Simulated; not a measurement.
# B₂Cl₂H₆N₂: one molecule under many settings, part 2 of 2

Gaussian basis; the settings change from run to run. The steps go on from the part before.

## 6. RPBE/STO-3G

Set apart from the defaults: a grid of angular degree 47.

The input, in.yaml:

```yaml
crystal:
  periodic: [false, false, false]
  atoms:
    - {symbol: Cl, position_ang: [-1.077387, -2.043931, -1.225634]}
    - {symbol: B, position_ang: [-0.533829, -0.961153, 0.139943]}
    - {symbol: N, position_ang: [0.998326, -0.557989, 0.032652]}
    - {symbol: B, position_ang: [0.530116, 0.949519, 0.205206]}
    - {symbol: Cl, position_ang: [1.202894, 2.051082, -1.085761]}
    - {symbol: N, position_ang: [-0.984116, 0.548961, -0.055959]}
    - {symbol: H, position_ang: [-0.812246, -1.372509, 1.230020]}
    - {symbol: H, position_ang: [1.402132, -0.751725, -0.878266]}
    - {symbol: H, position_ang: [1.612484, -0.924370, 0.747147]}
    - {symbol: H, position_ang: [0.701138, 1.345270, 1.322852]}
    - {symbol: H, position_ang: [-1.664977, 0.905648, 0.600648]}
    - {symbol: H, position_ang: [-1.297735, 0.755796, -0.998947]}
basis:
  gaussian: {orbitals: STO-3G, final_grid: {core_spheres: 20, valence_spheres: 16, degree: 47}}
hamiltonian: {xc: {name: RPBE}}
```

The run is started by

```console
> dft run in.yaml --threads 4 --pin off --events-out ev --progress --plain --max-ram 11315MiB
```

The log of the run:

```text
Functional definition: RPBE
  name "RPBE"
  cite "Hammer, Hansen & Nørskov, Phys. Rev. B 59, 7413 (1999) doi:10.1103/PhysRevB.59.7413"
  cite "Perdew, Burke & Ernzerhof, Phys. Rev. Lett. 77, 3865 (1996) doi:10.1103/PhysRevLett.77.3865"
  parameter kappa = 0.804
  parameter beta = 0.06672455060314922
  exchange = rpbe_x(kappa = kappa, mu = beta*pi^2/3)
  correlation = pbe_c(beta = beta)
566 factors; integrals over basis functions are off by at most 7.5e-5 eV
mean field evaluation 1: about -29149.9706 eV, gradient 1.8e1 eV
mean field evaluation 2: about -29149.7451 eV, gradient 2.2e1 eV
mean field evaluation 4: about -29151.3580 eV, gradient 6.2e-1 eV
mean field evaluation 8: about -29151.2608 eV, gradient 4.4e-3 eV
mean field -29151.26077606 eV, -1071.2890740858 hartree, gradient 5.2e-5 eV, S^2 0.000000; 0 other end points of the search recorded, 0 dependent functions left out
reference -29151.26079940 eV, -1071.2890749437 hartree; 32, 32 occupied and 12, 12 virtual orbitals, 566 factors
Total energy: -29151.26079940 eV, -1071.2890749437 hartree
```

Wall time 0.95 s (4 threads of Arm Neoverse V1, shared host).

## 7. PBEsol/def2-TZVP

This run has atoms shaken by 0.08 Å, D3(BJ) dispersion, relativity set to none, the search for lower states set to light.

The input, in.yaml:

```yaml
crystal:
  periodic: [false, false, false]
  atoms:
    - {symbol: Cl, position_ang: [-0.900226, -2.065684, -1.337180]}
    - {symbol: B, position_ang: [-0.639050, -1.001604, 0.115606]}
    - {symbol: N, position_ang: [0.935799, -0.615991, -0.078885]}
    - {symbol: B, position_ang: [0.669308, 0.939452, 0.157461]}
    - {symbol: Cl, position_ang: [1.165176, 2.018840, -0.978921]}
    - {symbol: N, position_ang: [-0.885774, 0.516306, -0.016300]}
    - {symbol: H, position_ang: [-0.863362, -1.503314, 1.299102]}
    - {symbol: H, position_ang: [1.506827, -0.717460, -0.863277]}
    - {symbol: H, position_ang: [1.647255, -0.985868, 0.722012]}
    - {symbol: H, position_ang: [0.695706, 1.217811, 1.345607]}
    - {symbol: H, position_ang: [-1.435635, 0.801548, 0.717309]}
    - {symbol: H, position_ang: [-1.333268, 0.701134, -1.081934]}
basis:
  gaussian: {orbitals: def2-TZVP}
hamiltonian: {xc: {name: PBEsol}, dispersion: d3bj, pseudopotentials: {relativity: none}}
scf: {lower_state_search: light}
```

Launched as before.

The log of the run:

```text
Functional definition: PBEsol
  name "PBEsol"
  cite "Perdew et al., Phys. Rev. Lett. 100, 136406 (2008) doi:10.1103/PhysRevLett.100.136406"
  cite "Perdew, Burke & Ernzerhof, Phys. Rev. Lett. 77, 3865 (1996) doi:10.1103/PhysRevLett.77.3865"
  parent pbesol
  exchange = pbesol_x
  correlation = pbesol_c
1424 factors; their error is unknown
mean field evaluation 1: about -29392.7990 eV, gradient 9.1e1 eV
mean field evaluation 2: about -29325.9012 eV, gradient 1.9e2 eV
mean field evaluation 4: about -29409.4553 eV, gradient 1.0e1 eV
mean field evaluation 8: about -29409.6787 eV, gradient 1.4e-1 eV
mean field evaluation 16: about -29409.6532 eV, gradient 3.8e-4 eV
mean field -29409.65321090 eV, -1080.7848209216 hartree, gradient 6.6e-5 eV, S^2 0.000000; 0 other end points of the search recorded, 0 dependent functions left out
reference -29409.65325452 eV, -1080.7848225245 hartree; 32, 32 occupied and 202, 202 virtual orbitals, 1424 factors
Total energy: -29409.79069355 eV, -1080.7898733157 hartree
```

Run time: 2.3 s. Hardware: 4 threads of Arm Neoverse V1, shared host.

## 8. B3LYP5/cc-pVDZ

Set apart from the defaults: density fitting with cc-pVTZ-jkfit, finite nuclei, high accuracy.

The input, in.yaml:

```yaml
crystal:
  periodic: [false, false, false]
  atoms:
    - {symbol: Cl, position_ang: [-1.077387, -2.043931, -1.225634]}
    - {symbol: B, position_ang: [-0.533829, -0.961153, 0.139943]}
    - {symbol: N, position_ang: [0.998326, -0.557989, 0.032652]}
    - {symbol: B, position_ang: [0.530116, 0.949519, 0.205206]}
    - {symbol: Cl, position_ang: [1.202894, 2.051082, -1.085761]}
    - {symbol: N, position_ang: [-0.984116, 0.548961, -0.055959]}
    - {symbol: H, position_ang: [-0.812246, -1.372509, 1.230020]}
    - {symbol: H, position_ang: [1.402132, -0.751725, -0.878266]}
    - {symbol: H, position_ang: [1.612484, -0.924370, 0.747147]}
    - {symbol: H, position_ang: [0.701138, 1.345270, 1.322852]}
    - {symbol: H, position_ang: [-1.664977, 0.905648, 0.600648]}
    - {symbol: H, position_ang: [-1.297735, 0.755796, -0.998947]}
basis:
  gaussian: {orbitals: cc-pVDZ, fitting: {mean_field: cc-pVTZ-jkfit}, nuclear_model: gaussian}
hamiltonian: {xc: {name: B3LYP5}}
accuracy: high
```

Same command.

The log of the run (excerpt; [...] marks lines left out):

```text
Functional definition: B3LYP5
  name "B3LYP5"
  cite "Stephens, Devlin, Chabalowski & Frisch, J. Phys. Chem. 98, 11623 (1994) doi:10.1021/j100096a001"
  cite "Becke, Phys. Rev. A 38, 3098 (1988) doi:10.1103/PhysRevA.38.3098"
  cite "Lee, Yang & Parr, Phys. Rev. B 37, 785 (1988) doi:10.1103/PhysRevB.37.785"
  cite "Vosko, Wilk & Nusair, Can. J. Phys. 58, 1200 (1980) doi:10.1139/p80-159"
[...]
738 factors; integrals over basis functions are off by at most 5.4e-2 eV
[...]
mean field -29475.87769408 eV, -1083.2185257900 hartree, gradient 2.2e-8 eV, S^2 0.000000; 0 other end points of the search recorded, 0 dependent functions left out
reference -29475.87773673 eV, -1083.2185273573 hartree; 32, 32 occupied and 90, 90 virtual orbitals, 738 factors
Total energy: -29475.87773673 eV, -1083.2185273573 hartree
```

Run time: 2.8 s. Hardware: 4 threads of Arm Neoverse V1, shared host.

## 9. wPBEh/x2c-TZVPPall

Options: a grid of angular degree 47, relativity set to scalar.

Edit in.yaml of step 8 so:

```diff
@@ -16,4 +16,4 @@
 basis:
-  gaussian: {orbitals: cc-pVDZ, fitting: {mean_field: cc-pVTZ-jkfit}, nuclear_model: gaussian}
-hamiltonian: {xc: {name: B3LYP5}}
-accuracy: high
+  gaussian: {orbitals: x2c-TZVPPall, final_grid: {core_spheres: 20, valence_spheres: 16, degree: 47}}
+hamiltonian: {xc: {name: wPBEh}, pseudopotentials: {relativity: scalar}}
+output: {forces: true}
```

The command is unchanged.

The log of the run (excerpt; [...] marks lines left out):

```text
Functional definition: wPBEh
  name "wPBEh"
  cite "Heyd, Scuseria & Ernzerhof, J. Chem. Phys. 118, 8207 (2003) doi:10.1063/1.1564060"
  cite "Krukau, Vydrov, Izmaylov & Scuseria, J. Chem. Phys. 125, 224106 (2006) doi:10.1063/1.2404663"
  cite "Heyd & Scuseria, J. Chem. Phys. 120, 7274 (2004) doi:10.1063/1.1668634"
  cite "Ernzerhof & Perdew, J. Chem. Phys. 109, 3313 (1998) doi:10.1063/1.476928"
  cite "Perdew, Burke & Ernzerhof, Phys. Rev. Lett. 77, 3865 (1996) doi:10.1103/PhysRevLett.77.3865"
  parent pbe
[...]
1612 factors; their error is unknown
114 factors; integrals over basis functions are off by at most 2.4e-7 eV
[...]
mean field -29550.81755723 eV, -1085.9725149645 hartree, gradient 2.2e-5 eV, S^2 0.000000; 0 other end points of the search recorded, 0 dependent functions left out
[...]
Atom 2 at     0.998326    -0.557989     0.032652 Å, force     0.061145    -0.033584    -0.008560 eV/Å
Atom 3 at     0.530116     0.949519     0.205206 Å, force    -0.006110    -0.007199     0.046484 eV/Å
Atom 4 at     1.202894     2.051082    -1.085761 Å, force     0.018100     0.030705    -0.020725 eV/Å
Atom 5 at    -0.984116     0.548961    -0.055959 Å, force    -0.060058     0.033704    -0.013945 eV/Å
Atom 6 at    -0.812246    -1.372509     1.230020 Å, force     0.005925     0.008287    -0.029031 eV/Å
Atom 7 at     1.402132    -0.751725    -0.878266 Å, force    -0.018150     0.008149     0.056694 eV/Å
Atom 8 at     1.612484    -0.924370     0.747147 Å, force    -0.025801     0.015788    -0.042984 eV/Å
Atom 9 at     0.701138     1.345270     1.322852 Å, force    -0.003071    -0.007889    -0.029602 eV/Å
Atom 10 at    -1.664977     0.905648     0.600648 Å, force     0.029901    -0.015204    -0.040522 eV/Å
Atom 11 at    -1.297735     0.755796    -0.998947 Å, force     0.012558    -0.008937     0.058063 eV/Å
Dipole moment:    -0.015186    -0.002212     0.312223 e Å
```

It took 11 s on 4 threads of Arm Neoverse V1, shared host; peak memory 1.1 GiB.

Largest force 0.070 eV/Å, dipole 1.50 D.

## 10. MP2/ANO-RCC-VTZP

Options: a grid of angular degree 47, high accuracy, the search for lower states set to full.

Edit in.yaml of step 9 so:

```diff
@@ -16,4 +16,7 @@
 basis:
-  gaussian: {orbitals: x2c-TZVPPall, final_grid: {core_spheres: 20, valence_spheres: 16, degree: 47}}
-hamiltonian: {xc: {name: wPBEh}, pseudopotentials: {relativity: scalar}}
+  gaussian: {orbitals: ANO-RCC-VTZP, final_grid: {core_spheres: 20, valence_spheres: 16, degree: 47}}
+hamiltonian: {xc: {name: HF}}
+correlation: {method: mp2}
+accuracy: high
+scf: {lower_state_search: full}
 output: {forces: true}
```

Same command.

The log of the run (excerpt; [...] marks lines left out):

```text
Functional definition: HF
  name "HF"
  cite "Fock, Z. Phys. 61, 126 (1930) doi:10.1007/BF01340294"
  parent pbe
[...]
5210 factors; integrals over basis functions are off by at most 3.6e-9 eV
[...]
mean field -29496.00297806 eV, -1083.9581163348 hartree, gradient 2.8e-8 eV, S^2 0.000000; 0 other end points of the search recorded, 0 dependent functions left out
14 core orbitals not correlated: weight in the atoms' cores, before any rotation towards them, 1.000 or more for the frozen orbitals, at most 0.000 for the correlated occupied ones
reference -29496.00297806 eV, -1083.9581163348 hartree; 18, 18 occupied and 240, 240 virtual orbitals, 5210 factors
second order -28.46937029 eV of doubles, -0.00000000 eV of singles
[...]
Total energy: -29524.47234835 eV, -1085.0043463956 hartree
Relativity: scalar
[...]
Atom 2 at     0.998326    -0.557989     0.032652 Å, force     0.052055    -0.027658    -0.033861 eV/Å
Atom 3 at     0.530116     0.949519     0.205206 Å, force     0.086471     0.170432     0.194297 eV/Å
Atom 4 at     1.202894     2.051082    -1.085761 Å, force    -0.002991    -0.007915    -0.031318 eV/Å
Atom 5 at    -0.984116     0.548961    -0.055959 Å, force    -0.048550     0.028129    -0.038322 eV/Å
Atom 6 at    -0.812246    -1.372509     1.230020 Å, force     0.046876     0.074150    -0.122424 eV/Å
Atom 7 at     1.402132    -0.751725    -0.878266 Å, force    -0.006362     0.002689     0.024408 eV/Å
Atom 8 at     1.612484    -0.924370     0.747147 Å, force     0.006016    -0.002688    -0.020754 eV/Å
Atom 9 at     0.701138     1.345270     1.322852 Å, force    -0.034720    -0.072401    -0.127449 eV/Å
Atom 10 at    -1.664977     0.905648     0.600648 Å, force    -0.003937     0.002978    -0.021228 eV/Å
Atom 11 at    -1.297735     0.755796    -0.998947 Å, force     0.003955    -0.003013     0.024864 eV/Å
Dipole moment:    -0.016570    -0.002413     0.340662 e Å
```

It took 5.4 min on 4 threads of Arm Neoverse V1, shared host; peak memory 3.2 GiB.

Largest force 0.273 eV/Å, dipole 1.64 D.

## 11. The runs in one table

```tsv
level	charge	multiplicity	geometry	functions	energy (eV)	time
wB97/ANO-RCC-VTZP	0	1	relaxed	272	-29563.008	25 s
CAM-B3LYP/aug-pcseg-2	0	1	relaxed	422	-29483.074	21 s
B97/6-31++G**	0	1	relaxed, point charge	158	-29476.009	6.5 s
wB97/aug-cc-pVTZ	-1	2	shaken, point charge	422	-29550.329	4.3 min
RPBE/STO-3G	0	1	relaxed	44	-29151.261	0.95 s
PBEsol/def2-TZVP	0	1	shaken	234	-29409.791	2.3 s
B3LYP5/cc-pVDZ	0	1	relaxed	122	-29475.878	2.8 s
wPBEh/x2c-TZVPPall	0	1	relaxed	292	-29550.818	11 s
MP2/ANO-RCC-VTZP	0	1	relaxed	272	-29524.472	5.4 min
```

## 12. Summary of results

The summary covers parts 1 to 2.

| quantity | value |
| --- | --- |
| runs | 9 |
| quickest | RPBE/STO-3G, 0.95 s |
| slowest | MP2/ANO-RCC-VTZP, 5.4 min |
| spread of total energies, same state and geometry | 411.7 eV |
| dipole, same state and geometry | 1.50 to 1.72 D |

What this shows: MP2/ANO-RCC-VTZP took 338 times as long as RPBE/STO-3G. The jobs differ in tasks and options as well as level. Total energies at one charge and spin differ by 412 eV between levels, so only differences within one level mean anything. Some of these runs are scalar-relativistic and others not, which shifts the totals of all-electron atoms past neon by several eV an atom and more; core potentials, where a basis has them, take the core out of the total altogether. At the PBE0-D4/def2-TZVP geometry and in the same state, the sound runs without point charges leave forces up to 0.29 eV/Å (wB97/ANO-RCC-VTZP). At that geometry and state the dipole changes by 14 % between the lowest and highest value.
